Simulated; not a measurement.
# Al3Pd (Pm-3m): scan of the energy under strain from a Python script

What does a strain cost in Al3Pd (Pm-3m)? The task is a scan of the energy under strain, for Al3Pd (Pm-3m).

Program: an electronic-structure code, driven from Python. Level of theory: DFT PBE, plane waves, PAW. These are calculated values, not measurements.

## Step 1: The structure

Symmetry: Pm-3m, No. 221, cubic system. Conventional cell: a = 3.947 Å, b = 3.947 Å, c = 3.947 Å, α = 90.00°, β = 90.00°, γ = 90.00°. Al (site symmetry 4/mmm) is surrounded by 8 Al at 2.79 Å and 4 Pd at 2.79 Å. Around Pd (site symmetry m-3m) lie 12 Al at 2.79 Å.

No structure file is read: the coordinates are typed or built in the script.

## Step 2: Script

Input file run_strain.py:

```python
"""A shear strain scan of Al3Pd."""

import dft as az
import matplotlib.pyplot as plt
import numpy as np

vectors0 = np.array([
    [3.94691, 0.0, 0.0],
    [0.0, 3.94691, 0.0],
    [0.0, 0.0, 3.94691],
])
sites = [
    ("Al", [0.0, 0.5, 0.5]),
    ("Al", [0.5, 0.0, 0.5]),
    ("Al", [0.5, 0.5, 0.0]),
    ("Pd", [0.0, 0.0, 0.0]),
]


def make_crystal(cell):
    crystal = az.Crystal(lattice=az.Lattice.of(cell))
    for symbol, position in sites:
        crystal = crystal.atom(symbol, position)
    return crystal


def main() -> None:
    # clamped ions: the fractional positions stay as typed
    values = np.linspace(-0.01, 0.01, 7)
    energies = []
    for d in values:
        strain = np.array([[0, d / 2, 0], [d / 2, 0, 0], [0, 0, 0]])
        cell = vectors0 @ (np.eye(3) + strain)
        model = (
            make_crystal(cell).calculation()
            .functional("PBE")
            .basis(550)
            .occupations(az.OccupationsMethod.METHFESSEL_PAXTON, width=0.1)
            .pseudopotentials("paw")
            .kpoints(9, 9, 9)
            .stress()
        )
        report = model.run(threads=1).report
        energies.append(report["free_energy_ev"] / len(sites))
        s = report["stress_gpa"]
        print(f"d = {d:+.4f}  stress xx yy zz xy (GPa, compression positive): {s[0][0]:8.3f} {s[1][1]:8.3f} {s[2][2]:8.3f} {s[0][1]:8.3f}")
    energies = np.array(energies)

    for value, e in zip(values, energies):
        print(f"strain {value:7.3f}   E - Emin = {1000 * (e - energies.min()):9.3f} meV/atom")
    plt.figure(figsize=(4.5, 3))
    plt.plot(values, 1000 * (energies - energies.min()), "o-")
    plt.xlabel("strain")
    plt.ylabel("meV/atom")
    plt.tight_layout()
    plt.savefig("strain.png", dpi=100)
    curvature = 2 * np.polyfit(values, energies, 3)[1]
    volume = abs(np.linalg.det(vectors0)) / len(sites)
    print(f"d2E/dd2 over the volume: {curvature / volume * 160.21766:.1f} GPa")


if __name__ == "__main__":
    main()
```

## Step 3: Running it

Started as:

```bash
$ python run_strain.py
```

Standard output:

```text
d = -0.0100  stress xx yy zz xy (GPa, compression positive):    1.501    1.501    1.382    0.053
d = -0.0067  stress xx yy zz xy (GPa, compression positive):    1.476    1.476    1.421    0.059
d = -0.0033  stress xx yy zz xy (GPa, compression positive):    1.459    1.459    1.445    0.038
d = +0.0000  stress xx yy zz xy (GPa, compression positive):    1.454    1.454    1.454    0.000
d = +0.0033  stress xx yy zz xy (GPa, compression positive):    1.459    1.459    1.445   -0.038
d = +0.0067  stress xx yy zz xy (GPa, compression positive):    1.476    1.476    1.421   -0.059
d = +0.0100  stress xx yy zz xy (GPa, compression positive):    1.501    1.501    1.382   -0.053
strain  -0.010   E - Emin =     0.045 meV/atom
strain  -0.007   E - Emin =     0.024 meV/atom
strain  -0.003   E - Emin =     0.007 meV/atom
strain   0.000   E - Emin =     0.000 meV/atom
strain   0.003   E - Emin =     0.007 meV/atom
strain   0.007   E - Emin =     0.024 meV/atom
strain   0.010   E - Emin =     0.045 meV/atom
d2E/dd2 over the volume: 9.1 GPa
```

Wall time 60 s (1 thread of Arm Neoverse V1, shared host); peak memory 0.54 GiB.

## Step 4: The engine's runs

One row for each of the 7 runs:

| run | strain | energy from run 4 (meV/atom) | pressure (GPa) | SCF cycles | CPU time (s) |
| --- | --- | --- | --- | --- | --- |
| 1 | -0.010 | 0.05 | 1.46 | 6 | 9.9 |
| 2 | -0.007 | 0.02 | 1.46 | 6 | 9.7 |
| 3 | -0.003 | 0.01 | 1.45 | 5 | 8.3 |
| 4 | 0.000 | 0.00 | 1.45 | 5 | 2.5 |
| 5 | 0.003 | 0.01 | 1.45 | 5 | 8.4 |
| 6 | 0.007 | 0.02 | 1.46 | 6 | 9.8 |
| 7 | 0.010 | 0.05 | 1.46 | 6 | 9.7 |

Energies are free energies F = E - TS of the smeared occupations. 

## Step 5: Summary of results

```
                  quantity          value
curvature under the strain        9.1 GPa
             runs compared              7
           range of energy  0.05 meV/atom
      lowest point, strain          0.000
```

**Reading.** Against the unstrained cell the energy per atom changes by +0.05 meV at one end of the scan and +0.05 meV at the other, and its second derivative over the volume is 9.1 GPa. What to keep in mind:
- The curvature belongs to this strain pattern and to the cell's stress; it equals a single elastic constant only for simple patterns.
- In a metal a curvature from energy changes of a few meV or less hangs on mesh and smearing, in size and even in sign.
- This cell is a computed structure, which may not be the phase found in nature.
- The ions keep their fractional positions (clamped ions).
